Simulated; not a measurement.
# CoSn: one candidate structure, part 2 of 2

Where does CoSn go from the start given, structure listed in a database for this formula (P6/mmm, No. 191)?

DFT PBE, scalar-relativistic, plane waves, PAW. Earlier steps stand in the parts before.

## Step 4: The relaxation

The input, input.yaml:

```yaml
crystal:
  lattice:
    - [5.302022153, 0.0, 0.0]
    - [-2.6510110765, 4.5916858759, 0.0]
    - [0.0, 0.0, 4.2235226121]
  atoms:
    - { symbol: Co, position: [0.0, 0.5, 0.0] }
    - { symbol: Co, position: [0.5, 0.5, 0.0] }
    - { symbol: Co, position: [0.5, 0.0, 0.0] }
    - { symbol: Sn, position: [0.6666666667, 0.3333333333, 0.5] }
    - { symbol: Sn, position: [0.3333333333, 0.6666666667, 0.5] }
    - { symbol: Sn, position: [0.0, 0.0, 0.0] }
basis:
  ecutwfc: 420
kpoints:
  mp_grid: { grid: [12, 12, 10] }
hamiltonian:
  xc: pbe
scf:
  occupations: { method: gaussian, width: 0.1 }
output:
  forces: true
  stress: true
  eigenvalues: true
  write_density: true
  write_potential: true
  elf: true
  volumetric_format: npy
relax:
  adjacent_minimum: "off"
  f_tol: 0.01
  max_steps: 80
  cell: { stress_tol: 0.05 }
```

Started as:

```bash
> dft run input.yaml --threads 1 --pin off --max-ram 2560MiB --backend cpu --events-out ev --progress --plain --runs-dir out
```

Output:

```text
Warning: RAYON_NUM_THREADS=1 ignored (pool sized by the plan → 1); use --threads N
[... 9 set-up lines as earlier in the session ...]
Crystal: 6 atoms, lattice volume = 102.823 Å³
Basis set: ecut = 420 eV, 2013 PW (Γ), exchange–correlation on 72×72×60 points (8 copies of the dense FFT grid, shifted against one another)
Bands: 56, of which v1, the nominal top of the filled ones, is band 47 counted from 1 (46 counted from 0)
[... 1 set-up line as earlier in the session ...]
Space group: P6/mmm (ITA 191), of the structure as read, at distance tolerance 4.7e-5 Å
k-points: 114 of 1440
[... 8 set-up lines as earlier in the session ...]
SCF iter   1: F=—  HF=-33451.631906 eV  |F-HF|=—  |Δ(HF+E_count)|=         —  Δρ=1.04e-2  dr2=1.07e-1  ethr=1.77e-3  ⟨swp⟩=6.8  Hψ=24968  notcnv=0  defer=33
preconditioner: auto → LDOS  [metal: Δε(μ)=0.019 eV  Ē_g=14.136 eV  σ=0.100 eV  W_gap=0.11  n_scr=26 (ndim 8)  ℏωp=30.4 eV  f_vac=0.020  D(μ)=1.78/eV (n_scr^D=8)  β→1.0]
SCF iter   2: F=—  HF=-33451.679365 eV  |F-HF|=—  |Δ(HF+E_count)|=   4.75e-2  Δρ=2.80e-2  dr2=6.22e-1  ethr=1.15e-4  ⟨swp⟩=2.1  Hψ=10254  notcnv=0  defer=297
SCF iter   3: F=—  HF=-33451.622142 eV  |F-HF|=—  |Δ(HF+E_count)|=   5.72e-2  Δρ=6.38e-3  dr2=2.69e-2  ethr=1.15e-4  ⟨swp⟩=2.0  Hψ=11381  notcnv=0  defer=297
SCF iter   4: F=—  HF=-33451.618998 eV  |F-HF|=—  |Δ(HF+E_count)|=   3.14e-3  Δρ=3.96e-4  dr2=1.55e-4  ethr=2.89e-5  ⟨swp⟩=2.0  Hψ=8346  notcnv=0  defer=59
SCF iter   5: F=—  HF=-33451.619035 eV  |F-HF|=—  |Δ(HF+E_count)|=   3.63e-5  Δρ=1.15e-4  dr2=1.31e-5  ethr=1.67e-7  ⟨swp⟩=2.0  Hψ=9994  notcnv=0  defer=59
SCF iter   6: F=—  HF=-33451.619004 eV  |F-HF|=—  |Δ(HF+E_count)|=   3.08e-5  Δρ=6.21e-5  dr2=3.11e-6  ethr=1.41e-8  ⟨swp⟩=2.0  Hψ=10016  notcnv=0  defer=55
SCF iter   7: F=—  HF=-33451.619005 eV  |F-HF|=—  |Δ(HF+E_count)|=   5.49e-7  Δρ=5.98e-5  dr2=2.55e-6  ethr=3.34e-9  ⟨swp⟩=2.0  Hψ=8792  notcnv=0  defer=55
SCF iter   8: F=-33451.619004 eV  HF=-33451.619004 eV  |F-HF|=4.87e-8  |Δ(HF+E_count)|=   1.31e-7  Δρ=8.98e-6  dr2=6.33e-8  ethr=1.08e-10  ⟨swp⟩=12.7  Hψ=46769  notcnv=0
SCF 1 converged in 8 iterations: F = -33451.619004 eV  dr2 = 6.33e-8
relax step   1: F+E_penalty+E_count = -33451.61900437 eV  Δ(F+E_penalty+E_count) = +0.000e0 eV  max|allowed force component| = 6.399e-17 eV/Å  Δτ_max = 0.0000 Å  P = -0.054 GPa  Ω = 102.823 Å³  (8 SCF iters, dr2 threshold 1.00e-7 eV, accepted)
Crystal: 6 atoms, lattice volume = 102.749 Å³
Basis set: ecut = 420 eV, 2025 PW (Γ), exchange–correlation on 72×72×60 points (8 copies of the dense FFT grid, shifted against one another)
[... 2 set-up lines as earlier in the session ...]
iter 1 solved again at ethr=6.56e-8 eV; its pass at ethr=3.10e-3 eV (dr2=6.10e-5 eV) is discarded
SCF iter   1: F=—  HF=-33451.619610 eV  |F-HF|=—  |Δ(HF+E_count)|=         —  Δρ=4.01e-4  dr2=1.07e-4  ethr=6.56e-8  ⟨swp⟩=3.0  Hψ=30774  notcnv=0
preconditioner: auto → LDOS  [metal: Δε(μ)=0.018 eV  Ē_g=14.138 eV  σ=0.100 eV  W_gap=0.10  n_scr=26 (ndim 8)  ℏωp=30.4 eV  f_vac=0.023  D(μ)=2.25/eV (n_scr^D=8)  β→1.0]
SCF iter   2: F=—  HF=-33451.619567 eV  |F-HF|=—  |Δ(HF+E_count)|=   4.28e-5  Δρ=2.81e-4  dr2=4.15e-5  ethr=6.56e-8  ⟨swp⟩=2.0  Hψ=11701  notcnv=0
SCF iter   3: F=—  HF=-33451.619554 eV  |F-HF|=—  |Δ(HF+E_count)|=   1.38e-5  Δρ=2.10e-4  dr2=2.91e-5  ethr=4.46e-8  ⟨swp⟩=2.0  Hψ=11699  notcnv=0
SCF iter   4: F=-33451.619550 eV  HF=-33451.619550 eV  |F-HF|=2.97e-7  |Δ(HF+E_count)|=   3.35e-6  Δρ=2.35e-5  dr2=3.14e-7  ethr=4.17e-10  ⟨swp⟩=9.1  Hψ=45452  notcnv=0
SCF 2 converged in 4 iterations: F = -33451.619550 eV  dr2 = 3.14e-7
relax step   2: F+E_penalty+E_count = -33451.61954987 eV  Δ(F+E_penalty+E_count) = -5.455e-4 eV  max|allowed force component| = 3.701e-17 eV/Å  Δτ_max = 0.0000 Å  P = +0.037 GPa  Ω = 102.749 Å³  energy of the carried Pulay correction = +4.790e-5 eV  (4 SCF iters, dr2 threshold 3.88e-7 eV, accepted)
Crystal: 6 atoms, lattice volume = 102.782 Å³
iter 1 solved again at ethr=6.78e-9 eV; its pass at ethr=3.10e-3 eV (dr2=6.30e-6 eV) is discarded
SCF iter   1: F=—  HF=-33451.619556 eV  |F-HF|=—  |Δ(HF+E_count)|=         —  Δρ=6.35e-5  dr2=6.66e-6  ethr=6.78e-9  ⟨swp⟩=2.0  Hψ=26378  notcnv=0
preconditioner: auto → LDOS  [metal: Δε(μ)=0.014 eV  Ē_g=14.136 eV  σ=0.100 eV  W_gap=0.08  n_scr=26 (ndim 8)  ℏωp=30.4 eV  f_vac=0.023  D(μ)=2.28/eV (n_scr^D=8)  β→1.0]
SCF iter   2: F=—  HF=-33451.619537 eV  |F-HF|=—  |Δ(HF+E_count)|=   1.90e-5  Δρ=1.22e-4  dr2=1.35e-5  ethr=6.78e-9  ⟨swp⟩=2.0  Hψ=8566  notcnv=0
SCF iter   3: F=—  HF=-33451.619535 eV  |F-HF|=—  |Δ(HF+E_count)|=   1.01e-6  Δρ=6.15e-5  dr2=2.30e-6  ethr=6.78e-9  ⟨swp⟩=2.0  Hψ=8038  notcnv=0
SCF iter   4: F=—  HF=-33451.619535 eV  |F-HF|=—  |Δ(HF+E_count)|=   3.03e-7  Δρ=8.09e-6  dr2=4.04e-8  ethr=2.47e-9  ⟨swp⟩=2.0  Hψ=7709  notcnv=0
SCF iter   5: F=-33451.619535 eV  HF=-33451.619535 eV  |F-HF|=3.89e-9  |Δ(HF+E_count)|=   6.20e-9  Δρ=2.54e-6  dr2=4.27e-9  ethr=7.57e-12  ⟨swp⟩=6.3  Hψ=37559  notcnv=0
SCF 3 converged in 5 iterations: F = -33451.619535 eV  dr2 = 4.27e-9
relax step   3: F+E_penalty+E_count = -33451.61953518 eV  Δ(F+E_penalty+E_count) = +1.469e-5 eV  max|allowed force component| = 1.619e-17 eV/Å  Δτ_max = 0.0000 Å  P = -0.004 GPa  Ω = 102.782 Å³  energy of the carried Pulay correction = +2.676e-5 eV  (5 SCF iters, dr2 threshold 7.04e-9 eV, accepted)
[... 1 set-up line as earlier in the session ...]
iter 1 solved again at ethr=2.42e-7 eV; its pass at ethr=3.10e-3 eV (dr2=2.25e-4 eV) is discarded
SCF iter   1: F=—  HF=-33451.619421 eV  |F-HF|=—  |Δ(HF+E_count)|=         —  Δρ=1.26e-4  dr2=3.43e-7  ethr=2.42e-7  ⟨swp⟩=3.0  Hψ=39394  notcnv=0
preconditioner: auto → LDOS  [metal: Δε(μ)=0.015 eV  Ē_g=14.136 eV  σ=0.100 eV  W_gap=0.09  n_scr=26 (ndim 8)  ℏωp=30.4 eV  f_vac=0.023  D(μ)=2.27/eV (n_scr^D=8)  β→1.0]
SCF iter   2: F=—  HF=-33451.619514 eV  |F-HF|=—  |Δ(HF+E_count)|=   9.29e-5  Δρ=4.99e-6  dr2=1.97e-8  ethr=3.69e-10  ⟨swp⟩=2.3  Hψ=11295  notcnv=0
SCF iter   3: F=—  HF=-33451.619514 eV  |F-HF|=—  |Δ(HF+E_count)|=   6.80e-9  Δρ=1.14e-5  dr2=9.39e-8  ethr=2.12e-11  ⟨swp⟩=2.0  Hψ=11712  notcnv=0
SCF iter   4: F=—  HF=-33451.619514 eV  |F-HF|=—  |Δ(HF+E_count)|=   1.00e-8  Δρ=1.47e-6  dr2=1.33e-9  ethr=2.12e-11  ⟨swp⟩=2.2  Hψ=10737  notcnv=0
SCF iter   5: F=-33451.619513 eV  HF=-33451.619513 eV  |F-HF|=1.46e-11  |Δ(HF+E_count)|=  3.78e-10  Δρ=2.02e-7  dr2=2.95e-11  ethr=1.00e-12  ⟨swp⟩=5.5  Hψ=35120  notcnv=0
SCF 4 converged in 5 iterations: F = -33451.619513 eV  dr2 = 2.95e-11
relax step   4: F+E_penalty+E_count = -33451.61951350 eV  Δ(F+E_penalty+E_count) = +2.168e-5 eV  max|allowed force component| = 1.388e-17 eV/Å  Δτ_max = 0.0000 Å  P = -0.004 GPa  Ω = 102.782 Å³  stress off target by 4.17e-3 GPa  SCF on the basis re-selected at this cell (its energy is not comparable with the rows above)  (5 SCF iters)
basis re-selected at this cell: Δ(F+E_penalty+E_count) = +2.168e-5 eV, ΔP = -0.000 GPa vs the last step (what re-selecting the basis moved, of the pressure what is left beyond the Pulay correction that the steps carried, after the strain that the cell walked since its last selection, with what the two solves' SCF thresholds leave and, on support functions, any second-order correction that the steps lacked; it is no measure of the basis error at this ecutwfc). This SCF's stress stands 4.17e-3 GPa from its target on what of the cell is left free (relax.cell.stress_tol is 5.00e-2 GPa) and its largest allowed force component is 1.39e-17 eV/Å (relax.f_tol is 1.00e-2 eV/Å): within both
SCF converged after 5 iterations
Free energy (F): -33451.619513 eV
Harris-Foulkes:  -33451.619513 eV  (|F-HF|=1.46e-11)
Internal energy: -33451.608145 eV  (E = F + TS)
E sigma→0 (E₀):  -33451.613829 eV
Entropy (-TS):   -0.011368 eV (-1.895 meV/atom)
Fermi energy:    14.614030 eV
--- Per-component energies (eV) ---
  E_band       = -994.028358
  E_kinetic    = 1931.097714
  E_local      = -13450.268450  (includes V_loc(G=0)·N_el)
  E_nonlocal   = 1282.180085
  E_hartree    = 6355.223201
  E_xc         = -1623.852593
  E_vxc        = -903.702235  (∫ρ·V_xc dr)
  E_paw        = -16973.294240  (= ΣΔE_a)
  E_vpaw       = -2563.782862  (= ΣTr[D̂ρ^β])
  E_aug_tail   = 0.000241  (compensation charges beyond the density's cutoff)
  E_ewald      = -10972.694103
  E_smearing   = -0.011368  (= −TS)
  E_closure    = -0.000000  (closes the sum)
  Σ components = -33451.619513   (vs F -33451.619513, Δ=0.00e0)
--- Forces (eV/Å), atoms counted from 1 ---
  atom   1  Co    -0.00000000    -0.00000000     0.00000000
  atom   2  Co    -0.00000000    -0.00000000     0.00000000
  atom   3  Co     0.00000000     0.00000000     0.00000000
  atom   4  Sn    -0.00000000     0.00000000    -0.00000000
  atom   5  Sn     0.00000000    -0.00000000     0.00000000
  atom   6  Sn     0.00000000     0.00000000     0.00000000
  max |Σ_I F_I| component: 9.25e-18 eV/Å
--- Stress (GPa, compression-positive) ---
       -0.004022       0.000000      -0.000000
        0.000000      -0.004022       0.000000
       -0.000000       0.000000      -0.004166
  P = ⅓ Tr σ = -0.0041 GPa (-0.041 kbar)
--- Band table (eV; the first three rows and the last of 114) ---
  k-point 0: bands = ["-79.7209", "-79.7082", "-79.7082", "-43.1083", "-43.0830", "-43.0698", "-43.0698", "-43.0345", "-43.0345", "-42.9715", "-42.9715", "-42.9608", "-6.8997", "-6.7928", "-6.7928", "-6.7709", "-6.7709", "-6.6839", "-6.6710", "-6.6710", "-6.6546", "-6.6546", "-6.6336", "-6.6336", "-6.5848", "-6.5848", "-6.5326", "3.3099", "7.8826", "9.3824", "10.5895", "10.5895", "11.2901", "11.6764", "12.0282", "12.0282", "12.0907", "12.6622", "12.6622", "13.0616", "13.0616", "14.1725", "14.1852", "14.1852", "14.2216", "14.2216", "15.1285", "15.2039", "15.9705", "15.9705", "17.4998", "18.1739", "19.6943", "19.6943", "20.4174", "21.1090"]
  k-point 1: bands = ["-79.7208", "-79.7082", "-79.7082", "-43.1082", "-43.0831", "-43.0698", "-43.0698", "-43.0345", "-43.0345", "-42.9715", "-42.9715", "-42.9608", "-6.8981", "-6.7939", "-6.7939", "-6.7705", "-6.7705", "-6.6814", "-6.6781", "-6.6781", "-6.6535", "-6.6535", "-6.6284", "-6.6284", "-6.5847", "-6.5847", "-6.5319", "3.3960", "7.8124", "9.3280", "10.6843", "10.6843", "11.1576", "11.4150", "12.0491", "12.0491", "12.3599", "12.6617", "12.6617", "13.0718", "13.0718", "14.1676", "14.1860", "14.1860", "14.2129", "14.2129", "15.1286", "15.2107", "15.8407", "15.8407", "17.7716", "18.0190", "19.3351", "19.4354", "19.4354", "20.4935"]
  k-point 2: bands = ["-79.7208", "-79.7082", "-79.7082", "-43.1081", "-43.0832", "-43.0698", "-43.0698", "-43.0345", "-43.0345", "-42.9715", "-42.9715", "-42.9608", "-6.8939", "-6.7966", "-6.7966", "-6.7694", "-6.7694", "-6.6922", "-6.6922", "-6.6749", "-6.6504", "-6.6504", "-6.6194", "-6.6194", "-6.5846", "-6.5846", "-6.5299", "3.6519", "7.5427", "9.2054", "10.4995", "10.9630", "10.9630", "11.7424", "12.1016", "12.1016", "12.5472", "12.6597", "12.6597", "13.1063", "13.1063", "14.1546", "14.1876", "14.1876", "14.1910", "14.1910", "15.1287", "15.1457", "15.4440", "15.4440", "17.0970", "18.0558", "18.8562", "18.8562", "19.2448", "19.6572"]
  k-point 113: bands = ["-79.7145", "-79.7145", "-79.7082", "-43.0768", "-43.0768", "-43.0698", "-43.0577", "-43.0577", "-43.0057", "-43.0007", "-42.9799", "-42.9799", "-6.8778", "-6.8578", "-6.7927", "-6.7927", "-6.7478", "-6.7478", "-6.7037", "-6.6515", "-6.6515", "-6.6120", "-6.6120", "-6.5742", "-6.5577", "-6.5490", "-6.5490", "6.6611", "6.6611", "7.1766", "9.1881", "9.1881", "9.6516", "12.0882", "12.0882", "12.5787", "12.5787", "12.8276", "13.2206", "13.2206", "13.6739", "13.7120", "13.8700", "13.8700", "14.0116", "14.0116", "14.1371", "14.4934", "15.9066", "17.9462", "17.9462", "18.0091", "18.0091", "19.0266", "21.9500", "24.1595"]
--- Relaxed structure (3 steps of the walk, 3 accepted, 1 SCFs on fresh bases) ---
  F+E_penalty+E_count = -33451.61951350 eV   max|allowed force component| = 1.388e-17 eV/Å   (the final SCF, on the basis selected at the relaxed cell)
  cell:  # Å, volume = 102.7817 Å³
    - [5.295199332744, 0.0, 0.0]
    - [-2.647599666372, 4.585777140258712, 0.0]
    - [0.0, 0.0, 4.23272955985637]
  atoms:
    - { symbol: Co, position: [5.551115123125783e-17, 0.5000000000000001, 0.0] }
    - { symbol: Co, position: [0.5, 0.5000000000000001, 0.0] }
    - { symbol: Co, position: [0.5, 8.48343541550243e-36, 0.0] }
    - { symbol: Sn, position: [0.6666666666666667, 0.33333333333333337, 0.5000000000000001] }
    - { symbol: Sn, position: [0.3333333333333333, 0.6666666666666667, 0.5000000000000001] }
    - { symbol: Sn, position: [-1.6934519767523775e-35, -1.532843909839713e-35, 0.0] }
```

It took 78 s on 1 thread of Intel Xeon 6975P-C (Granite Rapids), shared host; peak memory 0.76 GiB.

The steps of the relaxation:

```
step  E - E(step 1) (eV/cell)  largest force component (eV/Å)  pressure (GPa)  volume (Å³)
   1                   0.0000                          0.0000           -0.05       102.82
   2                  -0.0005                          0.0000            0.04       102.75
   3                  -0.0005                          0.0000            0.00       102.78
   4                  -0.0005                          0.0000            0.00       102.78
```

Step 1 is the start. Step 4 repeats the geometry before it on a plane-wave basis chosen anew for that cell, so its energy need not be comparable with the rows above.

|  | before | after | change |
| --- | --- | --- | --- |
| a (Å) | 5.302 | 5.295 | -0.1 % |
| b (Å) | 5.302 | 5.295 | -0.1 % |
| c (Å) | 4.224 | 4.233 | +0.2 % |
| volume (Å³/atom) | 17.14 | 17.13 | 0.0 % |
| shortest distance (Å) | 2.608 | 2.611 | +0.1 % |
| space group (0.01 Å) | P6/mmm | P6/mmm | same |

The run keeps the 24 symmetry operations of the start, so it could not have lowered the symmetry.

Density in a lattice plane of the grid's cell (edges 5.30 and 5.30 Å, at 0.000 of the third edge), which holds Co and Sn.

Values in e/Å³, 12 rows by 12 columns:
```
 6.91  1.66  0.40  0.32  1.22 10.29 11.41  1.56  0.32  0.39  1.57  6.56
 0.97  0.40  0.27  0.30  0.67  1.46  0.80  0.32  0.26  0.38  0.89  1.57
 0.36  0.32  0.30  0.29  0.30  0.31  0.30  0.30  0.32  0.34  0.38  0.39
 0.75  1.22  0.67  0.30  0.24  0.30  0.69  1.23  0.72  0.32  0.26  0.32
12.12 10.29  1.46  0.31  0.30  1.68 11.62 10.19  1.23  0.30  0.32  1.56
51.91 11.41  0.80  0.30  0.69 11.62 47.47 11.62  0.69  0.30  0.80 11.41
12.12  1.56  0.32  0.30  1.23 10.19 11.62  1.68  0.30  0.31  1.46 10.29
 0.75  0.32  0.26  0.32  0.72  1.23  0.69  0.30  0.24  0.30  0.67  1.22
 0.36  0.39  0.38  0.34  0.32  0.30  0.30  0.31  0.30  0.29  0.30  0.32
 0.97  1.57  0.89  0.38  0.26  0.32  0.80  1.46  0.67  0.30  0.27  0.40
 6.91  6.56  1.57  0.39  0.32  1.56 11.41 10.29  1.22  0.32  0.40  1.66
16.64  6.91  0.97  0.36  0.75 12.12 51.91 12.12  0.75  0.36  0.97  6.91
```
Columns run along the first of these edges and rows up along the second, over one cell in 12 and 12 even steps from the bottom left corner. Atoms in the plane (fractional): Co at (0.00, 0.50), Co at (0.50, 0.50), Co at (0.50, 0.00), Sn at (1.00, 1.00).

ELF in the same plane.

Ten even steps from ' ' (0.00) to '@' (0.98):
```
    ..::------..::==%%@@@@##==::::------::..    
  ..::------::....--****++--....--==----::..    
::----====--::....::::::......--====----::::::::
------------::::........::::------==------------
----::::::----::::::::::--::::::::--------------
::........::::--::::::::..........::----====--::
::::::::....::::--::....::::::::::..::------::..
++****==::..::::::..::--++****==::..::--::....--
@@@@%%==::..::::..::==##@@@@%%==....::--....--##
@@@@##--..::--::..--##@@@@@@##--..::--::..--##@@
@@##--....--::....==%%@@@@##==::..::::..::==%%@@
++--....::--::..::==****++--::..::::::..::==****
::..::------::..::::::::::....::--::::....::::::
::::--====----::..........::::::::--::::........
----------------::::::::--::::::::::----::::::--
--------------==------::::........::::----------
::::::::::----====--......::::::....::--====----
      ..::----==--....--++****--....::------::..
      ..::------::::==##@@@@%%==::..------::..  
      ..::----::..--##@@@@@@##--..::----::..    
```
Columns run along the first of these edges and rows up along the second, over one cell in 24 and 20 even steps from the bottom left corner. Atoms in the plane (fractional): Co at (0.00, 0.50), Co at (0.50, 0.50), Co at (0.50, 0.00), Sn at (1.00, 1.00).

Both are smooth fields of the valence electrons: close to the nuclei they are not physical.

## Step 5: Changed: xc_grid 4, scf.algorithm direct_min

The input, input.yaml:

```yaml
crystal:
  lattice:
    - [5.2951993327, 0.0, 0.0]
    - [-2.6475996664, 4.5857771403, 0.0]
    - [0.0, 0.0, 4.2327295599]
  atoms:
    - { symbol: Co, position: [0.0, 0.5, 0.0] }
    - { symbol: Co, position: [0.5, 0.5, 0.0] }
    - { symbol: Co, position: [0.5, 0.0, 0.0] }
    - { symbol: Sn, position: [0.6666666667, 0.3333333333, 0.5] }
    - { symbol: Sn, position: [0.3333333333, 0.6666666667, 0.5] }
    - { symbol: Sn, position: [0.0, 0.0, 0.0] }
basis:
  ecutwfc: 420
  xc_grid: 4
kpoints:
  mp_grid: { grid: [12, 12, 10] }
hamiltonian:
  xc: pbe
scf:
  occupations: { method: gaussian, width: 0.1 }
  algorithm: direct_min
output:
  forces: true
  eigenvalues: true
  stress: true
```

Started as:

```bash
> dft run input.yaml --threads 1 --pin off --max-ram 2560MiB --backend cpu --events-out ev --progress --plain --runs-dir out
```

Output, shortened:

```text
Warning: RAYON_NUM_THREADS=1 ignored (pool sized by the plan → 1); use --threads N
[...]
[... 4 set-up lines as earlier in the session ...]
[...]
Crystal: 6 atoms, lattice volume = 102.782 Å³
Basis set: ecut = 420 eV, 2025 PW (Γ), exchange–correlation on 144×144×120 points (64 copies of the dense FFT grid, shifted against one another)
Bands: 56, of which v1, the nominal top of the filled ones, is band 47 counted from 1 (46 counted from 0)
[... 2 set-up lines as earlier in the session ...]
k-points: 114 of 1440
[...]
SCF iter   1: F=—  HF=-33451.631322 eV  |F-HF|=—  |Δ(HF+E_count)|=         —  Δρ=9.88e-3  dr2=9.89e-2  ethr=1.77e-3  ⟨swp⟩=6.7  Hψ=27323  notcnv=0
[...]
SCF converged after 6 iterations
Stability not checked: this state was not tested for a lower state beside it, because a direct minimisation reached the state, and no test of it is asked (direct_minimisation; see scf.lower_state_search)
Free energy (F): -33451.619524 eV
[...]
E sigma→0 (E₀):  -33451.613840 eV
Entropy (-TS):   -0.011368 eV (-1.895 meV/atom)
Fermi energy:    14.614033 eV
[...]
--- Forces (eV/Å), atoms counted from 1 ---
  atom   1  Co     0.00000000     0.00000000     0.00000000
  atom   2  Co    -0.00000000     0.00000000     0.00000000
  atom   3  Co    -0.00000000    -0.00000000     0.00000000
  atom   4  Sn     0.00000000    -0.00000000     0.00000000
  atom   5  Sn    -0.00000000     0.00000000     0.00000000
  atom   6  Sn     0.00000000     0.00000000     0.00000000
[...]
--- Stress (GPa, compression-positive) ---
       -0.004187      -0.000000       0.000000
       -0.000000      -0.004187       0.000000
        0.000000       0.000000      -0.004235
  P = ⅓ Tr σ = -0.0042 GPa (-0.042 kbar)
--- Band table (eV; the first three rows and the last of 114) ---
[...]
```

It took 86 s on 1 thread of Intel Xeon 6975P-C (Granite Rapids), shared host; peak memory 1.9 GiB.

| run | ending | energy change | pressure (GPa) | gap (eV) | force (eV/Å) | cycles | time |
| --- | --- | --- | --- | --- | --- | --- | --- |
| step 4 | converged | 0 | 0.0 | 0.00 | 0.00 | - | 78 s |
| variant | converged | 0.0 meV/atom | 0.0 | 0.00 | 0.00 | 6 | 86 s |

Changing the numerical grids and solver hardly moves the energy: 0.0 meV/atom.

## Step 6: Results

The summary covers parts 1 to 2. Changes of volume or cell count from the first structure of part 1.

Formation energies count from the elements, computed with the same settings in runs not shown here.

| quantity | value |
| --- | --- |
| cell | a = 5.295 Å, b = 5.295 Å, c = 4.233 Å, α = 90.00°, β = 90.00°, γ = 120.00° |
| space group | P6/mmm (No. 191) |
| volume | 17.13 Å³/atom |
| gap on the mesh | none (metal) |
| formation energy from the elements | -0.087 eV/atom |

The space group stayed P6/mmm, and from the first guess the volume went from 16.63 to 17.13 Å³/atom. With -0.09 eV/atom it lies under the elements, which doesn't yet make it stable against other compounds of them. A spin-polarised run here lost its starting moments, which speaks against magnetism, though one start doesn't rule it out.
